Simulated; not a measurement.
**The vanadium atom (quartet): density functionals in def2-TZVPD**

What do functionals of several rungs give for the vanadium atom (quartet)?

Computed with an electronic-structure code, Gaussian basis. Level: def2-TZVPD, all electrons in the functionals, frozen cores in the correlation of double hybrids and RPA.

The runs, in order: SPW92, PBE, BLYP, revPBE, r2SCAN, B97M-V, PBE0, B3LYP, r2SCANh, r2SCAN0, BHLYP, CAM-B3LYP, wB97X-V, wB97M-V, HSE06, B2PLYP, PBE-QIDH, RPA-PBE.

4 further runs of the same task are left out: 4 for a known fault of the program.

### 1 The atom

A free atom, in its lowest state of this spin that the program finds.

1 atom, charge 0, spin multiplicity 4.

No dispersion term is added; B97M-V, wB97X-V, wB97M-V hold VV10 nonlocal correlation. B3LYP takes the VWN-RPA correlation. HSE06 is the plane-wave form.

### 2 SPW92 (unrestricted)

Input file in.yaml:

```yaml
crystal:
  periodic: [false, false, false]
  atoms:
    - {symbol: V, position_ang: [0.000000, 0.000000, 0.000000]}
basis:
  gaussian: {orbitals: def2-TZVPD}
magnetization: {spin_polarized: true, initial_magnetization: 3}
hamiltonian: {xc: {name: SPW92}}
```

The run is started by

```sh
> dft run in.yaml --threads 1 --pin off --events-out ev --progress --plain --max-ram 2393MiB
```

Log:

```text
Functional definition: SPW92
  name "SPW92"
  cite "Dirac, Proc. Camb. Phil. Soc. 26, 376 (1930) doi:10.1017/S0305004100016108"
  cite "Slater, Phys. Rev. 81, 385 (1951) doi:10.1103/PhysRev.81.385"
  cite "Perdew & Wang, Phys. Rev. B 45, 13244 (1992) doi:10.1103/PhysRevB.45.13244"
  exchange = slater_x
  correlation = pw_c
429 factors; their error is unknown
mean field evaluation 1: about -25605.5104 eV, gradient 7.1e1 eV
mean field evaluation 2: about -25504.0005 eV, gradient 1.5e2 eV
mean field evaluation 4: about -25623.5371 eV, gradient 1.7e1 eV
mean field evaluation 8: about -25623.5777 eV, gradient 1.5e1 eV
mean field evaluation 16: about -25625.3985 eV, gradient 1.8e-2 eV
mean field evaluation 32: about -25624.3076 eV, gradient 1.4e1 eV
mean field evaluation 64: about -25625.3985 eV, gradient 3.0e-3 eV
mean field evaluation 96: about -25625.3968 eV, gradient 1.7e-1 eV
mean field evaluation 128: about -25625.3929 eV, gradient 9.6e-1 eV
mean field evaluation 160: about -25625.3984 eV, gradient 2.8e-2 eV
mean field -25625.39848045 eV, -941.7160246377 hartree, gradient 2.9e-6 eV, S^2 4.341460; 6 other end points of the search recorded, 0 dependent functions left out
reference -25625.39850425 eV, -941.7160255121 hartree; 13, 10 occupied and 35, 38 virtual orbitals, 429 factors
Total energy: -25625.39850425 eV, -941.7160255121 hartree
```

It took 2.6 s on 1 thread of Intel Xeon 6975P-C, shared host.

From the report: ⟨S²⟩ of the determinant 4.341 (pure quartet: 3.75). The determinant is far from a pure spin state, so its energy mixes those of several spin states (harmless only where they are near-degenerate, as at dissociation).

### 3 PBE (unrestricted)

Edit in.yaml of step 2 so:

```diff
@@ -7,2 +7,3 @@
 magnetization: {spin_polarized: true, initial_magnetization: 3}
-hamiltonian: {xc: {name: SPW92}}
+hamiltonian: {xc: {name: PBE}}
+output: {orbitals: {seedname: orbitals}}
```

Same command.

Log (excerpt; [...] marks lines left out):

```text
Functional definition: PBE
  name "PBE"
  cite "Perdew, Burke & Ernzerhof, Phys. Rev. Lett. 77, 3865 (1996) doi:10.1103/PhysRevLett.77.3865"
  parent pbe
[...]
429 factors; their error is unknown
[...]
mean field -25678.00834362 eV, -943.6494014488 hartree, gradient 3.6e-6 eV, S^2 4.335396; 7 other end points of the search recorded, 0 dependent functions left out
reference -25678.00836962 eV, -943.6494024043 hartree; 13, 10 occupied and 35, 38 virtual orbitals, 429 factors
Total energy: -25678.00836962 eV, -943.6494024043 hartree
```

Wall time 5.5 s (1 thread of Intel Xeon 6975P-C, shared host).

From the report: ⟨S²⟩ of the determinant 4.335 (pure quartet: 3.75). The determinant is far from a pure spin state, so its energy mixes those of several spin states (harmless only where they are near-degenerate, as at dissociation).

### 4 BLYP (unrestricted)

Edit in.yaml of step 3 so:

```diff
@@ -7,3 +7,2 @@
 magnetization: {spin_polarized: true, initial_magnetization: 3}
-hamiltonian: {xc: {name: PBE}}
-output: {orbitals: {seedname: orbitals}}
+hamiltonian: {xc: {name: BLYP}}
```

The command is unchanged.

Log (excerpt; [...] marks lines left out):

```text
Functional definition: BLYP
  name "BLYP"
  cite "Becke, Phys. Rev. A 38, 3098 (1988) doi:10.1103/PhysRevA.38.3098"
  cite "Lee, Yang & Parr, Phys. Rev. B 37, 785 (1988) doi:10.1103/PhysRevB.37.785"
[...]
429 factors; their error is unknown
[...]
mean field -25685.43165686 eV, -943.9222031788 hartree, gradient 8.3e-6 eV, S^2 4.251600; 4 other end points of the search recorded, 0 dependent functions left out
reference -25685.43184863 eV, -943.9222102261 hartree; 13, 10 occupied and 35, 38 virtual orbitals, 429 factors
Total energy: -25685.43184863 eV, -943.9222102261 hartree
```

It took 9.5 s on 1 thread of Intel Xeon 6975P-C, shared host.

From the report: ⟨S²⟩ of the determinant 4.252 (pure quartet: 3.75). The determinant is far from a pure spin state, so its energy mixes those of several spin states (harmless only where they are near-degenerate, as at dissociation).

### 5 revPBE (unrestricted)

Edit in.yaml of step 4 so:

```diff
@@ -7,2 +7,2 @@
 magnetization: {spin_polarized: true, initial_magnetization: 3}
-hamiltonian: {xc: {name: BLYP}}
+hamiltonian: {xc: {name: revPBE}}
```

The command is unchanged.

Log (excerpt; [...] marks lines left out):

```text
Functional definition: revPBE
  name "revPBE"
  cite "Zhang & Yang, Phys. Rev. Lett. 80, 890 (1998) doi:10.1103/PhysRevLett.80.890"
  cite "Perdew, Burke & Ernzerhof, Phys. Rev. Lett. 77, 3865 (1996) doi:10.1103/PhysRevLett.77.3865"
[...]
429 factors; their error is unknown
[...]
mean field -25681.64674939 eV, -943.7831103946 hartree, gradient 7.9e-6 eV, S^2 4.361748; 7 other end points of the search recorded, 0 dependent functions left out
reference -25681.64678186 eV, -943.7831115879 hartree; 13, 10 occupied and 35, 38 virtual orbitals, 429 factors
Total energy: -25681.64678186 eV, -943.7831115879 hartree
```

It took 5.5 s on 1 thread of Intel Xeon 6975P-C, shared host.

From the report: ⟨S²⟩ of the determinant 4.362 (pure quartet: 3.75). The determinant is far from a pure spin state, so its energy mixes those of several spin states (harmless only where they are near-degenerate, as at dissociation).

### 6 r2SCAN (unrestricted)

Edit in.yaml of step 5 so:

```diff
@@ -7,2 +7,2 @@
 magnetization: {spin_polarized: true, initial_magnetization: 3}
-hamiltonian: {xc: {name: revPBE}}
+hamiltonian: {xc: {name: r2SCAN}}
```

Same command.

Log (excerpt; [...] marks lines left out):

```text
Functional definition: r2SCAN
  name "r2SCAN"
  cite "Furness, Kaplan, Ning, Perdew & Sun, J. Phys. Chem. Lett. 11, 8208 (2020) doi:10.1021/acs.jpclett.0c02405"
  cite "Furness, Kaplan, Ning, Perdew & Sun, J. Phys. Chem. Lett. 11, 9248 (2020) doi:10.1021/acs.jpclett.0c03077"
  parent r2scan
[...]
429 factors; their error is unknown
[...]
mean field -25683.55927679 eV, -943.8533944803 hartree, gradient 1.4e-6 eV, S^2 4.278416; 15 other end points of the search recorded, 0 dependent functions left out
reference -25683.55929923 eV, -943.8533953048 hartree; 13, 10 occupied and 35, 38 virtual orbitals, 429 factors
Total energy: -25683.55929923 eV, -943.8533953048 hartree
```

It took 22 s on 1 thread of Intel Xeon 6975P-C, shared host.

From the report: ⟨S²⟩ of the determinant 4.278 (pure quartet: 3.75). The determinant is far from a pure spin state, so its energy mixes those of several spin states (harmless only where they are near-degenerate, as at dissociation).

### 7 B97M-V (unrestricted)

Edit in.yaml of step 6 so:

```diff
@@ -7,2 +7,2 @@
 magnetization: {spin_polarized: true, initial_magnetization: 3}
-hamiltonian: {xc: {name: r2SCAN}}
+hamiltonian: {xc: {name: B97M-V}}
```

The command is unchanged.

Log (excerpt; [...] marks lines left out):

```text
Functional definition: B97M-V
  name "B97M-V"
  cite "Mardirossian & Head-Gordon, J. Chem. Phys. 142, 074111 (2015) doi:10.1063/1.4907719"
  cite "Becke, J. Chem. Phys. 107, 8554 (1997) doi:10.1063/1.475007"
  cite "Vydrov & Van Voorhis, J. Chem. Phys. 133, 244103 (2010) doi:10.1063/1.3521275"
  # Of w^i u^j: cxij and so on, Table III.
[...]
  gx(w, u) = cx00 + cx01*u + cx02*u^2 + (cx10 + cx11*u)*w
  gss(w, u) = css00 + css02*u^2 + css10*w + (css32*w^3 + css42*w^4)*u^2
  gos(w, u) = cos00 + cos01*u + cos03*u^3 + cos10*w + cos32*w^3*u^2
[...]
      + integral(e_c_pw_mod_opposite_spin*gos(b97_w_opposite, b97_u_opposite)) + vv10(b, c)
429 factors; their error is unknown
[...]
mean field -25678.13610603 eV, -943.6540966309 hartree, gradient 6.4e-6 eV, S^2 3.995451; 6 other end points of the search recorded, 0 dependent functions left out
reference -25678.13614330 eV, -943.6540980004 hartree; 13, 10 occupied and 35, 38 virtual orbitals, 429 factors
Total energy: -25678.13614330 eV, -943.6540980004 hartree
```

Run time: 17 s. Hardware: 1 thread of Intel Xeon 6975P-C, shared host.

From the report: ⟨S²⟩ of the determinant 3.995 (pure quartet: 3.75).

### 8 PBE0 (unrestricted)

Edit in.yaml of step 7 so:

```diff
@@ -7,2 +7,3 @@
 magnetization: {spin_polarized: true, initial_magnetization: 3}
-hamiltonian: {xc: {name: B97M-V}}
+hamiltonian: {xc: {name: PBE0}}
+output: {orbitals: {seedname: orbitals}}
```

Same command.

Log (excerpt; [...] marks lines left out):

```text
Functional definition: PBE0
  name "PBE0"
  cite "Adamo & Barone, J. Chem. Phys. 110, 6158 (1999) doi:10.1063/1.478522"
  cite "Perdew, Burke & Ernzerhof, Phys. Rev. Lett. 77, 3865 (1996) doi:10.1103/PhysRevLett.77.3865"
  parent pbe
[...]
291 factors; integrals over basis functions are off by at most 1.1e-4 eV
[...]
mean field -25678.84419250 eV, -943.6801183286 hartree, gradient 1.9e-6 eV, S^2 4.069758; 18 other end points of the search recorded, 0 dependent functions left out
reference -25678.84421176 eV, -943.6801190366 hartree; 13, 10 occupied and 35, 38 virtual orbitals, 291 factors
Total energy: -25678.84421176 eV, -943.6801190366 hartree
```

Run time: 11 s. Hardware: 1 thread of Intel Xeon 6975P-C, shared host.

From the report: ⟨S²⟩ of the determinant 4.070 (pure quartet: 3.75).

### 9 B3LYP (unrestricted)

Edit in.yaml of step 8 so:

```diff
@@ -7,3 +7,2 @@
 magnetization: {spin_polarized: true, initial_magnetization: 3}
-hamiltonian: {xc: {name: PBE0}}
-output: {orbitals: {seedname: orbitals}}
+hamiltonian: {xc: {name: B3LYP}}
```

The command is unchanged.

Log (excerpt; [...] marks lines left out):

```text
Functional definition: B3LYP
  name "B3LYP"
  cite "Stephens, Devlin, Chabalowski & Frisch, J. Phys. Chem. 98, 11623 (1994) doi:10.1021/j100096a001"
  cite "Becke, Phys. Rev. A 38, 3098 (1988) doi:10.1103/PhysRevA.38.3098"
  cite "Lee, Yang & Parr, Phys. Rev. B 37, 785 (1988) doi:10.1103/PhysRevB.37.785"
  cite "Vosko, Wilk & Nusair, Can. J. Phys. 58, 1200 (1980) doi:10.1139/p80-159"
[...]
291 factors; integrals over basis functions are off by at most 1.1e-4 eV
[...]
mean field -25685.18011234 eV, -943.9129590882 hartree, gradient 1.4e-6 eV, S^2 4.014365; 21 other end points of the search recorded, 0 dependent functions left out
reference -25685.18025636 eV, -943.9129643809 hartree; 13, 10 occupied and 35, 38 virtual orbitals, 291 factors
Total energy: -25685.18025636 eV, -943.9129643809 hartree
```

Run time: 18 s. Hardware: 1 thread of Intel Xeon 6975P-C, shared host.

From the report: ⟨S²⟩ of the determinant 4.014 (pure quartet: 3.75).

### 10 r2SCANh (unrestricted)

Edit in.yaml of step 9 so:

```diff
@@ -7,2 +7,2 @@
 magnetization: {spin_polarized: true, initial_magnetization: 3}
-hamiltonian: {xc: {name: B3LYP}}
+hamiltonian: {xc: {name: r2SCANh}}
```

Launched as before.

Log (excerpt; [...] marks lines left out):

```text
Functional definition: r2SCANh
  name "r2SCANh"
  cite "Bursch, Neugebauer, Ehlert & Grimme, J. Chem. Phys. 156, 134105 (2022) doi:10.1063/5.0086040"
  cite "Furness, Kaplan, Ning, Perdew & Sun, J. Phys. Chem. Lett. 11, 8208 (2020) doi:10.1021/acs.jpclett.0c02405"
  cite "Furness, Kaplan, Ning, Perdew & Sun, J. Phys. Chem. Lett. 11, 9248 (2020) doi:10.1021/acs.jpclett.0c03077"
  parent r2scan
[...]
291 factors; integrals over basis functions are off by at most 1.1e-4 eV
[...]
mean field -25683.38969122 eV, -943.8471623255 hartree, gradient 4.1e-6 eV, S^2 4.177146; 12 other end points of the search recorded, 0 dependent functions left out
reference -25683.38971149 eV, -943.8471630705 hartree; 13, 10 occupied and 35, 38 virtual orbitals, 291 factors
Total energy: -25683.38971149 eV, -943.8471630705 hartree
```

Wall time 18 s (1 thread of Intel Xeon 6975P-C, shared host).

From the report: ⟨S²⟩ of the determinant 4.177 (pure quartet: 3.75).

### 11 r2SCAN0 (unrestricted)

Edit in.yaml of step 10 so:

```diff
@@ -7,2 +7,2 @@
 magnetization: {spin_polarized: true, initial_magnetization: 3}
-hamiltonian: {xc: {name: r2SCANh}}
+hamiltonian: {xc: {name: r2SCAN0}}
```

Same command.

Log (excerpt; [...] marks lines left out):

```text
Functional definition: r2SCAN0
  name "r2SCAN0"
  cite "Bursch, Neugebauer, Ehlert & Grimme, J. Chem. Phys. 156, 134105 (2022) doi:10.1063/5.0086040"
  cite "Furness, Kaplan, Ning, Perdew & Sun, J. Phys. Chem. Lett. 11, 8208 (2020) doi:10.1021/acs.jpclett.0c02405"
  cite "Furness, Kaplan, Ning, Perdew & Sun, J. Phys. Chem. Lett. 11, 9248 (2020) doi:10.1021/acs.jpclett.0c03077"
  parent r2scan
[...]
291 factors; integrals over basis functions are off by at most 1.1e-4 eV
[...]
mean field -25683.18292574 eV, -943.8395638344 hartree, gradient 6.9e-6 eV, S^2 3.991561; 5 other end points of the search recorded, 0 dependent functions left out
reference -25683.18294223 eV, -943.8395644404 hartree; 13, 10 occupied and 35, 38 virtual orbitals, 291 factors
Total energy: -25683.18294223 eV, -943.8395644404 hartree
```

Run time: 7.5 s. Hardware: 1 thread of Intel Xeon 6975P-C, shared host.

From the report: ⟨S²⟩ of the determinant 3.992 (pure quartet: 3.75).

(Part 1 of 2 ends here.)
